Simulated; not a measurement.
# TiO2: Cl on a O site, part 2 of 4

Aim: put Cl on a O site into a supercell of TiO2 (C2/c host), relax it, and see where its spin, its levels and any extra charge sit.

DFT PBE, scalar-relativistic, plane waves, PAW.

## (4) The neutral defect

The input, input.yaml:

```yaml
crystal:
  lattice:
    - [2.633531, -5.41331, -4.796637]
    - [2.633531, 5.41331, -4.796637]
    - [10.824136, 0.0, 0.0]
  atoms:
    - { symbol: Ti, position: [0.6912271423, 0.0579354008, 0.2527060624] }
    - { symbol: Ti, position: [0.2006221089, 0.5664635613, 0.2493000565] }
    - { symbol: Ti, position: [0.4465410999, 0.3187945816, 0.496707568] }
    - { symbol: Ti, position: [0.9423889382, 0.8090767646, 0.497681135] }
    - { symbol: Ti, position: [0.1863032248, 0.5601498583, 0.7504359876] }
    - { symbol: Ti, position: [0.6964103844, 0.072152257, 0.7447685795] }
    - { symbol: Ti, position: [0.9466357387, 0.824579554, -0.0050553203], spin: 0.2 }
    - { symbol: Ti, position: [0.4368270913, 0.3082038871, -0.0017354705] }
    - { symbol: Ti, position: [0.826672083, 0.4170281238, 0.2753817562], spin: 0.2 }
    - { symbol: Ti, position: [0.3148112778, 0.945306408, 0.2495988816] }
    - { symbol: Ti, position: [0.5613644457, 0.6912290127, 0.501170537] }
    - { symbol: Ti, position: [0.0666448627, 0.1806184842, 0.5055030824] }
    - { symbol: Ti, position: [0.3079604458, 0.94236023, 0.7420091639] }
    - { symbol: Ti, position: [0.8057998334, 0.4446099907, 0.7514940573] }
    - { symbol: Ti, position: [0.0577933368, 0.1930976968, 0.0035353956] }
    - { symbol: Ti, position: [0.5311508206, 0.7047155274, -0.018018692], spin: 0.2 }
    - { symbol: Cl, position: [0.7337551875, 0.5333478457, 0.0817381091], spin: 0.2 }
    - { symbol: O, position: [0.2372090622, 0.0993791387, 0.0976813526] }
    - { symbol: O, position: [0.4815920876, 0.8553601263, 0.3531439279] }
    - { symbol: O, position: [0.9851909396, 0.3563113386, 0.3681585038] }
    - { symbol: O, position: [0.2340166942, 0.1100511996, 0.6013616072] }
    - { symbol: O, position: [0.7357753531, 0.6027712571, 0.596915704] }
    - { symbol: O, position: [0.9656107292, 0.3642545306, 0.8644850848] }
    - { symbol: O, position: [0.4638529681, 0.8747645215, 0.851511594] }
    - { symbol: O, position: [0.7743514622, 0.8920874515, 0.3961013421] }
    - { symbol: O, position: [0.2832772252, 0.3962538642, 0.3899016215] }
    - { symbol: O, position: [0.5271567489, 0.1512802234, 0.6430516133] }
    - { symbol: O, position: [0.0219482203, 0.6437628111, 0.6457446419] }
    - { symbol: O, position: [0.2678750546, 0.3885366344, 0.8933690836] }
    - { symbol: O, position: [0.7596335692, 0.8855223409, 0.9004942935] }
    - { symbol: O, position: [0.0092102242, 0.6413931181, 0.1528995377] }
    - { symbol: O, position: [0.5215112255, 0.152588072, 0.1479201858] }
    - { symbol: O, position: [0.6489565302, 0.5231881964, 0.3934278526] }
    - { symbol: O, position: [0.1485635093, 0.0248880686, 0.3933339965] }
    - { symbol: O, position: [0.3979968806, 0.7744326005, 0.644177213] }
    - { symbol: O, position: [0.8992504988, 0.2685159191, 0.6510731367] }
    - { symbol: O, position: [0.1351597047, 0.0261197853, 0.8921098447] }
    - { symbol: O, position: [0.6196672704, 0.5383112098, 0.8741720599] }
    - { symbol: O, position: [0.9155301739, 0.2464350778, 0.1652553997] }
    - { symbol: O, position: [0.3991304576, 0.7708969717, 0.1442391197] }
    - { symbol: O, position: [0.8482808167, 0.9773254416, 0.1030807427] }
    - { symbol: O, position: [0.3436904142, 0.4838444424, 0.0971588254] }
    - { symbol: O, position: [0.613416282, 0.2219394391, 0.3604758516] }
    - { symbol: O, position: [0.1118805388, 0.7314402539, 0.3532398136] }
    - { symbol: O, position: [0.3564245085, 0.4820916536, 0.6030268188] }
    - { symbol: O, position: [0.8607514401, 0.9783733488, 0.6040485378] }
    - { symbol: O, position: [0.1109612989, 0.7320887563, 0.8509067031] }
    - { symbol: O, position: [0.6089386354, 0.2270640162, 0.8573186768] }
magnetization:
  spin_polarized: true
basis:
  ecutwfc: 420
  fft_grid_basis: typed
kpoints:
  mp_grid: { grid: [2, 2, 1] }
hamiltonian:
  xc: pbe
  pseudopotentials: { kind: paw }
scf:
  occupations: { method: gaussian, width: 0.05 }
output:
  forces: true
  stress: false
  eigenvalues: true
  bader: true
  write_density: true
  volumetric_format: npy
  populations: true
```

On the command line:

```bash
> dft run input.yaml --threads 4 --pin off --max-ram 10240MiB --backend cpu --events-out ev --progress --plain --runs-dir out
```

Standard output:

```text
Warning: RAYON_NUM_THREADS=4 ignored (pool sized by the plan → 4); use --threads N
Engine: dft, aarch64-unknown-linux-gnu
Pseudopotentials: kind: paw
Pseudopotential: Ti, paw, valence charge 12, recommended cutoff 420 eV (normal), Ti.paw
Pseudopotential: Cl, paw, valence charge 7, recommended cutoff 420 eV (normal), Cl.paw
Pseudopotential: O, paw, valence charge 6, recommended cutoff 420 eV (normal), O.paw
Functional definition: PBE
  parameter kappa = 0.804
  parameter beta = 0.06672455060314922
  exchange = pbe_x(kappa = kappa, mu = beta*pi^2/3)
  correlation = pbe_c(beta = beta)
Crystal: 48 atoms, lattice volume = 562.112 Å³
Basis set: ecut = 420 eV, 10985 PW (Γ), exchange–correlation on 108×108×150 points (8 copies of the dense FFT grid, shifted against one another)
Bands: 241, of which v1, the nominal top of the filled ones, is band 193 counted from 1 (192 counted from 0)
Symmetry: 1 space group operations
Space group: P1 (ITA 1), of the structure as read, at distance tolerance 8.3e-5 Å
Magnetic group: BNS 1.1 (UNI 1), of the structure as read, at distance tolerance 8.3e-5 Å
k-points: 4
Non-local potential: Ti, projectors of the file, l = 0: 3, l = 1: 2, l = 2: 3, l = 3: 1
Non-local potential: Cl, projectors of the file, l = 0: 2, l = 1: 2, l = 2: 2
Non-local potential: O, projectors of the file, l = 0: 2, l = 1: 2, l = 2: 1
PAW form: soft (Blöchl's): semilocal exchange-correlation on the pseudo side does not see the compensation charge
PAW one-centre angular grid: Ti, 590 points (default); XC on 64 Gauss nodes
PAW one-centre angular grid: Cl, 110 points (default); XC on 64 Gauss nodes
PAW one-centre angular grid: O, 110 points (default); XC on 64 Gauss nodes
Initial density: superposition of atomic densities (chi_scale 0.1, normalization cell, long waves kept (reshape's long-wave potential 0.14 eV rms))
Starting moments: Σ|m| = 0.8 μB on 4 of 48 sites
Initial wavefunctions: pseudopotential atomic-orbital guess
Functional: x = pbe(κ = 0.804, μ = 0.2195149727645171), c = pbe(β = 0.06672455060314922)
SCF iter   1: F=—  HF=-58735.130169 eV  |F-HF|=—  |Δ(HF+E_count)|=         —  Δρ=2.97e-2 (↑2.95e-2 ↓2.97e-2)  dr2=2.15e1  dr2_m=6.00e-2  M=0.012 μB ∫|m|=0.098 μB  β_m=0.30  ethr=3.10e-3  ⟨swp⟩=4.5  Hψ=7279  notcnv=0  defer=4
Mixer restart at iter 1: flushing history
preconditioner: auto → Resta (q_TF=auto, 2.562 Å⁻¹)  ε∞=7.6  [insulator: Δε(μ)=0.090 eV  Ē_g=9.740 eV  σ=0.050 eV  W_gap=0.80  n_scr=158 (ndim 8)  ℏωp=25.1 eV  f_vac=0.001  D(μ)=4.64/eV (n_scr^D=14)  ε∞_Penn≈7.6]
spin=Collinear: Resta preconditioning applied to the charge; magnetization (m = ρ↑ − ρ↓) channel mixes plain (no charge-response kernel on spin).
SCF iter   2: F=—  HF=-58732.138385 eV  |F-HF|=—  |Δ(HF+E_count)|=    2.99e0  Δρ=1.98e-2 (↑1.93e-2 ↓1.98e-2)  dr2=9.47e0  dr2_m=3.03e-2  M=0.018 μB ∫|m|=0.089 μB  β_m=0.48  ethr=3.10e-3  ⟨swp⟩=3.0  Hψ=3293  notcnv=0  defer=320
SCF iter   3: F=—  HF=-58731.242092 eV  |F-HF|=—  |Δ(HF+E_count)|=   8.96e-1  Δρ=1.06e-2 (↑1.04e-2 ↓1.06e-2)  dr2=3.30e0  dr2_m=3.85e-3  M=0.009 μB ∫|m|=0.048 μB  β_m=0.54  ethr=2.46e-3  ⟨swp⟩=2.8  Hψ=2906  notcnv=0  defer=320
SCF iter   4: F=—  HF=-58730.925309 eV  |F-HF|=—  |Δ(HF+E_count)|=   3.17e-1  Δρ=4.33e-3 (↑4.33e-3 ↓4.32e-3)  dr2=5.66e-1  dr2_m=1.15e-4  M=0.004 μB ∫|m|=0.016 μB  β_m=0.58  ethr=8.56e-4  ⟨swp⟩=2.0  Hψ=2891  notcnv=0  defer=322
SCF iter   5: F=—  HF=-58730.990680 eV  |F-HF|=—  |Δ(HF+E_count)|=   6.54e-2  Δρ=3.48e-3 (↑3.45e-3 ↓3.48e-3)  dr2=3.80e-1  dr2_m=1.52e-4  M=0.001 μB ∫|m|=0.008 μB  β_m=0.54  ethr=1.47e-4  ⟨swp⟩=2.6  Hψ=3251  notcnv=0  defer=324
SCF iter   6: F=—  HF=-58731.021000 eV  |F-HF|=—  |Δ(HF+E_count)|=   3.03e-2  Δρ=1.32e-3 (↑1.29e-3 ↓1.32e-3)  dr2=3.95e-2  dr2_m=6.24e-5  M=0.002 μB ∫|m|=0.007 μB  β_m=0.63  ethr=9.87e-5  ⟨swp⟩=2.0  Hψ=2558  notcnv=0  defer=324
SCF iter   7: F=—  HF=-58731.058448 eV  |F-HF|=—  |Δ(HF+E_count)|=   3.74e-2  Δρ=7.61e-4 (↑7.50e-4 ↓7.61e-4)  dr2=1.36e-2  dr2_m=8.37e-6  M=0.002 μB ∫|m|=0.004 μB  β_m=0.66  ethr=1.02e-5  ⟨swp⟩=2.0  Hψ=2716  notcnv=0  defer=324
SCF iter   8: F=—  HF=-58731.069369 eV  |F-HF|=—  |Δ(HF+E_count)|=   1.09e-2  Δρ=2.76e-4 (↑2.76e-4 ↓2.74e-4)  dr2=1.99e-3  dr2_m=2.45e-7  M=0.001 μB ∫|m|=0.003 μB  β_m=0.68  ethr=3.52e-6  ⟨swp⟩=2.0  Hψ=2700  notcnv=0  defer=324
SCF iter   9: F=—  HF=-58731.071157 eV  |F-HF|=—  |Δ(HF+E_count)|=   1.79e-3  Δρ=1.38e-4 (↑1.38e-4 ↓1.38e-4)  dr2=4.97e-4  dr2_m=1.30e-7  M=0.001 μB ∫|m|=0.003 μB  β_m=0.66  ethr=5.18e-7  ⟨swp⟩=2.0  Hψ=2702  notcnv=0  defer=324
[... 8 lines left out ...]
SCF 1 converged in 17 iterations: F = -58731.071592 eV  dr2 = 1.70e-8
Starting moments: Σ|m| = 32.2 μB on 17 of 48 sites
[... 2 lines left out ...]
spin=Collinear: Kerker preconditioning applied to the charge; magnetization (m = ρ↑ − ρ↓) channel mixes plain (no charge-response kernel on spin).
[... 8 lines left out ...]
spin-set hold released at iteration 8 (site moments contracting): the magnetisation degrees of freedom join the quasi-Newton model from the next iteration; the mixer history was flushed
[... 33 lines left out ...]
SCF 2 converged in 31 iterations: F = -58731.071592 eV  dr2 = 1.91e-9
SCF converged after 17 iterations
Magnetization: 0.0002 μB (192.5001 up, 192.4999 down)
Absolute magnetization: 0.0024 μB (∫|ρ↑−ρ↓|, with the PAW one-centre terms)
Spin contamination: 0.0000 ħ² per cell (⟨S²⟩ above its minimum at these occupations)
Per-site moments (μB) at R_I (Å): [(-8.753865691503219e-5, 0.7992504029554534), (-8.264750979086458e-5, 0.7953415419928194), (-7.561474442671257e-5, 0.8017318583690403), (-8.799698158035224e-5, 0.7966992068984706), (-8.700532007538293e-5, 0.8001963356837813), (-8.067586701857099e-5, 0.7901506309443261), (-9.342769068227058e-5, 0.7731445945528089), (-8.274190015441476e-5, 0.7960024065207182), (6.342508153892665e-5, 0.7402815139191253), (0.00011098124066509832, 0.7941190589954388), (0.00011906217598614144, 0.795228276029258), (0.000127078981108372, 0.7766913335161646), (0.00012421406479102523, 0.7761237750398895), (8.863110395217301e-5, 0.7899485596542318), (8.349422010216098e-5, 0.7829064134043665), (6.296489060178466e-5, 0.7375574743698636), (6.169468600361214e-7, 0.9616012206541323), (-5.320918409835425e-6, 0.8030090864840463), (-8.18250105898473e-6, 0.805343592386258), (-7.159920228683582e-6, 0.7402815139191253), (-1.0798671100943852e-5, 0.7761237750398895), (-6.546853454799345e-6, 0.8021206648335233), (-6.458106137731645e-6, 0.81024202713781), (-7.362404497320424e-6, 0.7375574743698636), (4.737013432017495e-6, 0.7992504029554534), (4.912395420474207e-6, 0.7953415419928194), (4.202810616258203e-6, 0.8026189537445713), (4.993932128837157e-6, 0.8001963356837813), (4.219708905024855e-6, 0.802107831827218), (5.131384729413413e-6, 0.8207788194389621), (4.944267909886711e-6, 0.8172564352822063), (4.353484952645968e-6, 0.810606104781741), (-5.840306846756545e-6, 0.7897897705415314), (-9.51315418114431e-6, 0.7941190589954388), (-1.0440284679660304e-5, 0.792120093495787), (-5.159338417452442e-6, 0.7901506309443261), (-2.862987935932561e-6, 0.7731445945528089), (-5.3665480179656525e-6, 0.7899485596542318), (-4.346451237645686e-6, 0.7829064134043665), (-3.953986640307221e-6, 0.7979920834775349), (7.709839075601716e-6, 0.7871711633707796), (4.6634428567809836e-6, 0.8030119601873428), (4.478002534563958e-6, 0.8057583682802759), (4.660873221717763e-6, 0.7966992068984706), (3.1825435030018914e-6, 0.8051848668405874), (2.504027308641574e-6, 0.8075962927183651), (3.705295374220909e-6, 0.8048772835832096), (5.09658947475674e-6, 0.7960024065207182)]
Free energy (F): -58731.071592 eV
Harris-Foulkes:  -58731.071592 eV  (|F-HF|=3.21e-9)
Internal energy: -58731.061738 eV  (E = F + TS)
E sigma→0 (E₀):  -58731.066665 eV
Entropy (-TS):   -0.009854 eV (-0.205 meV/atom)
Fermi energy:    9.706473 eV
--- Per-component energies (eV) ---
  E_band       = -3679.981073
  E_kinetic    = 9958.447640
  E_local      = -28708.915006  (includes V_loc(G=0)·N_el)
  E_nonlocal   = 1559.138857
  E_hartree    = 11149.726678
  E_xc         = -3973.014582
  E_vxc        = -5016.890043  (∫ρ·V_xc dr)
  E_paw        = -22279.658464  (= ΣΔE_a)
  E_vpaw       = -3771.299245  (= ΣTr[D̂ρ^β])
  E_aug_tail   = 0.078954  (compensation charges beyond the density's cutoff)
  E_ewald      = -26436.865814
  E_smearing   = -0.009854  (= −TS)
  E_closure    = -0.000000  (closes the sum)
  Σ components = -58731.071592   (vs F -58731.071592, Δ=0.00e0)
--- Forces (eV/Å), atoms counted from 1 ---
  atom   1  Ti    -0.00716499     0.01760983     0.00192482
  atom   2  Ti    -0.02051132     0.00534442     0.01053759
  atom   3  Ti    -0.00734800    -0.00741031     0.00176301
  atom   4  Ti     0.00213664    -0.00379577    -0.00228528
  atom   5  Ti    -0.00007548    -0.00592842    -0.01534912
  atom   6  Ti     0.00340978    -0.00667325    -0.00340984
  atom   7  Ti     0.00762007     0.02273730    -0.02551196
  atom   8  Ti     0.01608130     0.00344079     0.00917701
  atom   9  Ti    -0.02189182     0.02034977    -0.00294061
  atom  10  Ti    -0.01727234    -0.00886085    -0.02889397
  atom  11  Ti    -0.00529515    -0.00177980    -0.01059207
  atom  12  Ti     0.01210624    -0.00385759     0.02661835
  atom  13  Ti     0.00635060     0.00577273     0.02939421
  atom  14  Ti    -0.01422589     0.00024739     0.00397190
  atom  15  Ti    -0.01057193    -0.02110837     0.00452291
  atom  16  Ti     0.03731362    -0.01288572     0.03062109
  atom  17  Cl     0.01917089     0.01383119     0.03896984
  atom  18  O     -0.00215332    -0.01008999     0.00640824
  atom  19  O      0.00036362    -0.00892974     0.00372509
  atom  20  O      0.00611837    -0.01800588     0.00065094
  atom  21  O     -0.00146162     0.01633670     0.00303473
  atom  22  O     -0.00912803    -0.00198475    -0.00076242
  atom  23  O     -0.00116972    -0.00171338     0.00051283
  atom  24  O     -0.01426518     0.01423567    -0.01472539
  atom  25  O     -0.00181776    -0.00653343     0.01409891
  atom  26  O      0.00055729     0.00113383    -0.00577087
  atom  27  O      0.00742389     0.00166173     0.01145679
  atom  28  O      0.00860632     0.00642445     0.01128558
  atom  29  O      0.00232823     0.01556007     0.00514610
  atom  30  O     -0.00332443    -0.00281283    -0.02616914
  atom  31  O      0.01299086    -0.00707184    -0.01034553
  atom  32  O     -0.00677377    -0.00757183     0.00103112
  atom  33  O     -0.00312598    -0.00040072    -0.00810245
  atom  34  O     -0.00273648     0.00959750     0.00066514
  atom  35  O      0.00890985    -0.01214078    -0.00556271
  atom  36  O     -0.00801800    -0.00427249    -0.00322926
  atom  37  O     -0.00498668    -0.01750434     0.00446781
  atom  38  O     -0.00381601    -0.03026181    -0.00548656
  atom  39  O     -0.02316466    -0.00062491     0.00580755
  atom  40  O     -0.01007597    -0.00651678    -0.00916831
  atom  41  O      0.01229119     0.01447369    -0.00045363
  atom  42  O      0.02512664     0.02513868     0.00266639
  atom  43  O      0.01546973     0.01325999     0.00151528
  atom  44  O      0.00579027    -0.00065775    -0.00465250
  atom  45  O     -0.01272366    -0.01117015    -0.00894738
  atom  46  O      0.00745683     0.01049693    -0.00999127
  atom  47  O     -0.00321314     0.00158622    -0.02165205
  atom  48  O     -0.00129386     0.00133760    -0.00597703
  max |Σ_I F_I| component: 1.70e-5 eV/Å
--- Band table (eV; the first three rows and the last of 8) ---
[... 4 lines left out ...]
--- Löwdin populations: 48 sites ---
  site symbol       q [e]    m [muB]
     0     Ti     10.6557    -0.0001
     1     Ti     10.6503    -0.0001
     2     Ti     10.6574    -0.0001
     3     Ti     10.6449    -0.0001
     4     Ti     10.6411    -0.0001
     5     Ti     10.6494    -0.0001
     6     Ti     10.6850    -0.0001
     7     Ti     10.6537    -0.0001
     8     Ti     10.7363     0.0001
     9     Ti     10.6454     0.0002
    10     Ti     10.6466     0.0002
    11     Ti     10.6534     0.0002
    12     Ti     10.6544     0.0002
    13     Ti     10.6489     0.0001
    14     Ti     10.6495     0.0001
    15     Ti     10.7353     0.0001
    16     Cl      7.1892     0.0000
    17      O      6.6380    -0.0000
    18      O      6.6453    -0.0000
    19      O      6.5926    -0.0000
    20      O      6.6217    -0.0000
    21      O      6.6364    -0.0000
    22      O      6.6621    -0.0000
    23      O      6.5918    -0.0000
    24      O      6.6341     0.0000
    25      O      6.6510     0.0000
    26      O      6.6576     0.0000
    27      O      6.6474     0.0000
    28      O      6.6333     0.0000
    29      O      6.6689     0.0000
    30      O      6.6811     0.0000
    31      O      6.6605     0.0000
    32      O      6.6348    -0.0000
    33      O      6.6440    -0.0000
    34      O      6.6425    -0.0000
    35      O      6.6391    -0.0000
    36      O      6.6221    -0.0000
    37      O      6.6506    -0.0000
    38      O      6.6487    -0.0000
    39      O      6.6413    -0.0000
    40      O      6.6418     0.0000
    41      O      6.6529     0.0000
    42      O      6.6436     0.0000
    43      O      6.6394     0.0000
    44      O      6.6486     0.0000
    45      O      6.6519     0.0000
    46      O      6.6503     0.0000
    47      O      6.6332     0.0000
  spilling = 0.003369 (of n_electrons = 385.000000)
--- Bader charges: 48 sites ---
  site symbol  charge [e]  shift [e]    m [muB]
     0     Ti      2.2537     0.0037    -0.0001
     1     Ti      2.2477     0.0037    -0.0001
     2     Ti      2.2557     0.0038    -0.0001
     3     Ti      2.2548     0.0037    -0.0001
     4     Ti      2.2541     0.0036    -0.0001
     5     Ti      2.2479     0.0037    -0.0001
     6     Ti      2.2156     0.0038    -0.0001
     7     Ti      2.2510     0.0036    -0.0001
     8     Ti      2.1997     0.0050     0.0001
     9     Ti      2.2552     0.0036     0.0002
    10     Ti      2.2577     0.0037     0.0002
    11     Ti      2.2561     0.0042     0.0002
    12     Ti      2.2576     0.0043     0.0002
    13     Ti      2.2535     0.0037     0.0001
    14     Ti      2.2493     0.0037     0.0001
    15     Ti      2.2013     0.0051     0.0001
    16     Cl     -0.6068     0.0001     0.0000
    17      O     -1.1355     0.0019     0.0000
    18      O     -1.1436     0.0019     0.0000
    19      O     -1.1189     0.0037     0.0000
    20      O     -1.1408     0.0028     0.0000
    21      O     -1.1344     0.0020     0.0000
    22      O     -1.1481     0.0017     0.0000
    23      O     -1.1165     0.0038     0.0000
    24      O     -1.1346     0.0021     0.0000
    25      O     -1.1354     0.0018     0.0000
    26      O     -1.1403     0.0017     0.0000
    27      O     -1.1442     0.0019     0.0000
    28      O     -1.1342     0.0021     0.0000
    29      O     -1.1471     0.0013     0.0000
    30      O     -1.1528     0.0011     0.0000
    31      O     -1.1457     0.0016     0.0000
    32      O     -1.1409     0.0021     0.0000
    33      O     -1.1425     0.0020     0.0000
    34      O     -1.1417     0.0021     0.0000
    35      O     -1.1371     0.0020     0.0000
    36      O     -1.1215     0.0022     0.0000
    37      O     -1.1367     0.0018     0.0000
    38      O     -1.1343     0.0019     0.0000
    39      O     -1.1424     0.0020     0.0000
    40      O     -1.1396     0.0019     0.0000
    41      O     -1.1447     0.0018     0.0000
    42      O     -1.1390     0.0020     0.0000
    43      O     -1.1390     0.0020     0.0000
    44      O     -1.1448     0.0018     0.0000
    45      O     -1.1480     0.0018     0.0000
    46      O     -1.1442     0.0019     0.0000
    47      O     -1.1355     0.0021     0.0000
  estimated error of the sums over rays = 6.0e-4 e
```

It took 4.3 min on 4 threads of Arm Neoverse V1, shared host; peak memory 2.9 GiB.

Density of the defect cell less that of the perfect one in a lattice plane of the grid's cell (edges 7.70 and 10.82 Å, at 0.734 of the third edge), which holds Cl and O.

Ten even steps from '0' (-6.04 e/Å³) to '9' (1.57 e/Å³):
```
777777777778778887
777777777677778997
777777777777777887
778777788888777777
679877778887777777
789977777777777777
778877777776777777
777777777887777777
777777777888877777
777777777778877777
777777777777777877
777887788887777877
777888888888777777
888788876777777777
778777764677777777
777777777777777777
877777789854777778
877777789840377778
777777789987677777
777777778898877777
```
Columns run along the first of these edges and rows up along the second, over one cell in 18 and 20 even steps from the bottom left corner. Atoms in the plane (fractional): Cl at (0.53, 0.08), O at (0.60, 0.60).

(Part 2 of 4 ends here.)
